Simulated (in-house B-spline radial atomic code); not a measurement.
# Sr²³⁺: ionisation energy by several methods

Aim: the ionisation energy of Sr²³⁺ by several methods, each as the difference of two self-consistent energies (Sr²³⁺ and the next ion, [Ne] 3s2 3p2).

Program: in-house B-spline radial atomic code version 1. Level of theory: non-relativistic, several functionals, spin-polarised, exact exchange averaged over the configuration; spherical all-electron atom at the radial basis limit. These are calculated values, not measurements, unless marked.

## 1. Starting point

| Property | Result |
| --- | --- |
| element | strontium (Z = 38) |
| charge | +23 |
| electrons | 15 |
| configuration | [Ne] 3s2 3p3 |
| nucleus | point |

The outer shells:

[Ne] 3s2 3p3
```
[Ne] core
3s [↑↓]
3p [↑ ][↑ ][↑ ]
```

Where spins are not typed, each open shell is filled with up spins first.

## 2. LC-ωPBE

The run's settings:

```ini
Z = 38
electrons = 15.0
configuration = [Ne] 3s2 3p3
hamiltonian = nr
method = lc_wpbe
spin_polarised = True
exact_exchange = averaged over the configuration
```

Started as:

```console
$ python run_scf.py task.json out
```

task.json lists these runs, among others, and the program works through them in turn.

Main fields of the result record, rounded:

```text
{
  "status": "converged",
  "scf [iteration, energy, orbital gradient]": [
    [1, -2771.92031489, 4.13],
    [2, -2795.02213145, 0.458],
    [3, -2795.3248996, 0.201],
    [4, -2795.38366053, 0.0878],
    [5, -2795.39746833, 0.0111],
    [6, -2795.39768618, 4.72e-05],
    [7, -2795.39768619, 1e-06],
    [8, -2795.39768619, 5.22e-09]
  ],
  "energy [hartree]": {"total": -2795.39768618, "kinetic": 2794.7585291, "nuclear": -6047.16639623, "coulomb": 528.443071326, "exact_exchange": -3.36622114593, "xc": -68.0666692393},
  "orbitals [hartree, bohr; first row names the columns]": [
    ["name", "occ", "eps", "<r>", "<r^2>", "<1/r>", "r_max", "density_at_nucleus", "spin_orbit_zeta"],
    ["1s up", 1.0, -611.59098, 0.040181, 0.0021613, 37.494, 0.026556, 17020.0, "-"],
    ["1s down", 1.0, -611.44339, 0.040174, 0.0021606, 37.5, 0.026553, 17025.0, "-"],
    ["2s up", 1.0, -113.20445, 0.17486, 0.03588, 8.4783, 0.14844, 1732.1, "-"],
    ["2s down", 1.0, -113.08977, 0.17474, 0.035812, 8.4794, 0.14848, 1731.4, "-"],
    ["2p up", 3.0, -106.74777, 0.15022, 0.027426, 8.4444, 0.11714, "-", 1.6256],
    ["2p down", 3.0, -106.57972, 0.15021, 0.027409, 8.4415, 0.11728, "-", 1.6236],
    ["3s up", 1.0, -41.863843, 0.43538, 0.21521, 3.343, 0.40908, 401.2, "-"],
    ["3s down", 1.0, -41.287081, 0.4367, 0.21666, 3.3327, 0.40932, 398.83, "-"],
    ["3p up", 3.0, -39.602238, 0.42069, 0.20362, 3.2836, 0.39155, "-", 0.36436]
  ],
  "sum_r [bohr^k]": {"-1": 159.136, "1": 3.465399, "2": 1.283252},
  "density_at_nucleus [bohr^-3]": 38309.2,
  "spin_density_at_nucleus [bohr^-3]": -2.04178,
  "mass_velocity [hartree]": -165.3565,
  "darwin [hartree]": 121.7691,
  "radius_at_0.001 [bohr]": 1.134,
  "radius_enclosing_fraction [bohr]": {"0.5": 0.1707, "0.9": 0.4997, "0.99": 0.7429},
  "slater [hartree]": {
    "F0(3s up,3s up)": 2.0605,
    "F0(3s up,3s down)": 2.0574,
    "F0(3s up,3p up)": 2.0944,
    "G1(3s up,3p up)": 1.3594,
    "F0(3s down,3s down)": 2.0543,
    "F0(3s down,3p up)": 2.0912,
    "F0(3p up,3p up)": 2.1361,
    "F2(3p up,3p up)": 1.0818
  },
  "ionisation_energy [hartree]": 40.348266
}
```

Wall time 0.34 s (1 thread, shared host).

The run also solves the next ion with the same method; the record keeps the difference, ionisation_energy. radius_at_0.001 is where the density falls to 0.001 electrons per bohr³.

Radial density 4πr²n(r) and radial functions P(r) = rR(r):

| r (bohr) | 4πr²n | 3s down | 3p up |
| --- | --- | --- | --- |
| 0.00242 | 2.345 | 0.1561 | 0.0042 |
| 0.00340 | 4.297 | 0.2110 | 0.0082 |
| 0.00478 | 7.648 | 0.2809 | 0.0158 |
| 0.00671 | 13.02 | 0.3647 | 0.0301 |
| 0.00942 | 20.89 | 0.4574 | 0.0563 |
| 0.0132 | 30.84 | 0.5441 | 0.1029 |
| 0.0186 | 40.89 | 0.5963 | 0.1843 |
| 0.0261 | 46.58 | 0.5636 | 0.3142 |
| 0.0366 | 44.82 | 0.3860 | 0.5042 |
| 0.0514 | 39.29 | 0.0176 | 0.7432 |
| 0.0721 | 40.95 | -0.4965 | 0.9588 |
| 0.101 | 51.63 | -0.9415 | 0.9929 |
| 0.142 | 51.54 | -0.9332 | 0.6253 |
| 0.200 | 30.14 | -0.1632 | -0.2410 |
| 0.280 | 15.78 | 1.0371 | -1.2532 |
| 0.393 | 15.98 | 1.7382 | -1.7258 |
| 0.552 | 8.396 | 1.3386 | -1.2636 |
| 0.775 | 1.178 | 0.5037 | -0.4758 |
| 1.09 | 0.02873 | 0.0772 | -0.0759 |
| 1.53 | 6.936e-05 | 0.0036 | -0.0039 |

On the record's full grid the radial density has clear maxima near r = 0.031, 0.12 bohr.

X-ray form factor of the spherical density:

```
sinθ/λ (1/Å)  f (electrons)
           0         15.000
         0.1         14.906
         0.2         14.630
         0.3         14.192
         0.4         13.618
         0.6         12.210
         0.8         10.692
           1          9.293
         1.4          7.214
         1.8          5.920
         2.5          4.300
           4          2.017
           6          1.176
```

## 3. M06-2X

Settings: those of step 2 with these lines changed.

```diff
@@ -4,3 +4,3 @@
 hamiltonian = nr
-method = lc_wpbe
+method = m062x
 spin_polarised = True
```

Results of the run:

```text
{
  "status": "converged",
  "scf [iteration, energy, orbital gradient]": [
    [1, -2795.83768259, 0.144],
    [2, -2795.84577746, 0.00772],
    [3, -2795.84578237, 0.00402],
    [4, -2795.84578353, 0.0021],
    [5, -2795.84578389, 0.000138],
    [6, -2795.8457839, 7.25e-06],
    [7, -2795.8457839, 2.97e-07]
  ],
  "energy [hartree]": {"total": -2795.8457839, "kinetic": 2795.10011931, "nuclear": -6047.69764779, "coulomb": 528.656548481, "exact_exchange": -38.4061970886, "xc": -33.4986068018},
  "orbitals [hartree, bohr; first row names the columns]": [
    ["name", "occ", "eps", "<r>"],
    ["1s up", 1.0, -616.2064, 0.040213],
    ["1s down", 1.0, -615.93838, 0.0402],
    ["2s up", 1.0, -114.60703, 0.1747],
    ["2s down", 1.0, -114.46856, 0.17441],
    ["2p up", 3.0, -108.09131, 0.14978],
    ["2p down", 3.0, -107.83633, 0.14994],
    ["3s up", 1.0, -42.291082, 0.43547],
    ["3s down", 1.0, -41.429747, 0.43857],
    ["3p up", 3.0, -39.877922, 0.42072]
  ],
  "sum_r [bohr^k]": {"-1": 159.1499, "1": 3.464895, "2": 1.283378},
  "ionisation_energy [hartree]": 40.3277981
}
```

Run time: 0.3 s. Hardware: 1 thread, shared host.

Meta-GGA runs start from a PBE run whose iterations are not counted.

## 4. CAM-B3LYP

Settings: those of step 3 with these lines changed.

```diff
@@ -4,3 +4,3 @@
 hamiltonian = nr
-method = m062x
+method = camb3lyp
 spin_polarised = True
```

Results of the run:

```text
{
  "status": "converged",
  "scf [iteration, energy, orbital gradient]": [
    [1, -2772.27550305, 4.13],
    [2, -2795.49033312, 0.434],
    [3, -2795.76198785, 0.192],
    [4, -2795.81546643, 0.0849],
    [5, -2795.82829472, 0.00995],
    [6, -2795.82847357, 2.72e-05],
    [7, -2795.82847358, 7.15e-07],
    [8, -2795.82847358, 5.83e-09]
  ],
  "energy [hartree]": {"total": -2795.82847358, "kinetic": 2795.19111665, "nuclear": -6047.67255091, "coulomb": 528.525220488, "exact_exchange": -14.7915266826, "xc": -57.0807331173},
  "orbitals [hartree, bohr; first row names the columns]": [
    ["name", "occ", "eps", "<r>"],
    ["1s up", 1.0, -613.46419, 0.040182],
    ["1s down", 1.0, -613.27926, 0.040173],
    ["2s up", 1.0, -113.79264, 0.17477],
    ["2s down", 1.0, -113.65155, 0.17457],
    ["2p up", 3.0, -107.23999, 0.15012],
    ["2p down", 3.0, -107.02495, 0.15016],
    ["3s up", 1.0, -41.995055, 0.43527],
    ["3s down", 1.0, -41.290253, 0.43712],
    ["3p up", 3.0, -39.658256, 0.42076]
  ],
  "sum_r [bohr^k]": {"-1": 159.1493, "1": 3.465198, "2": 1.283328},
  "ionisation_energy [hartree]": 40.3566574
}
```

Wall time 0.55 s (1 thread, shared host).

## 5. Results

| method | rung | total energy (hartree) | ΔSCF (eV) | −ε highest (eV) | ΔSCF less tabulated (eV) |
| --- | --- | --- | --- | --- | --- |
| M06-2X | global hybrid | -2795.8458 | 1097.38 | 1085.13 (3p up) | -7.62 |
| LC-ωPBE | range-separated hybrid | -2795.3977 | 1097.93 | 1077.63 (3p up) | -7.07 |
| CAM-B3LYP | range-separated hybrid | -2795.8285 | 1098.16 | 1079.16 (3p up) | -6.84 |

What this shows: Against the tabulated ionisation energy, 1105 ± 4 eV (semi-empirical; NIST Atomic Spectra Database), the best here is CAM-B3LYP (-6.84 eV) and the worst M06-2X (-7.62 eV, or 0.69 %). All methods miss on the same side by much the same amount, which points to something that they share. These runs lack relativity altogether, which can outweigh the gaps between the methods, so the nearest may be so by luck. These runs leave out relativity, which matters at this nuclear charge. Open shells are averaged (over orientations, and over spins where the run is restricted), while tables refer to the lowest levels.

Cost against accuracy (CPU time on one thread of a shared host; * marks runs that also wrote radial tables):

| method | CPU time | miss (eV) |
| --- | --- | --- |
| M06-2X | 0.3 s | -7.62 |
| LC-ωPBE* | 0.34 s | -7.07 |
| CAM-B3LYP | 0.54 s | -6.84 |
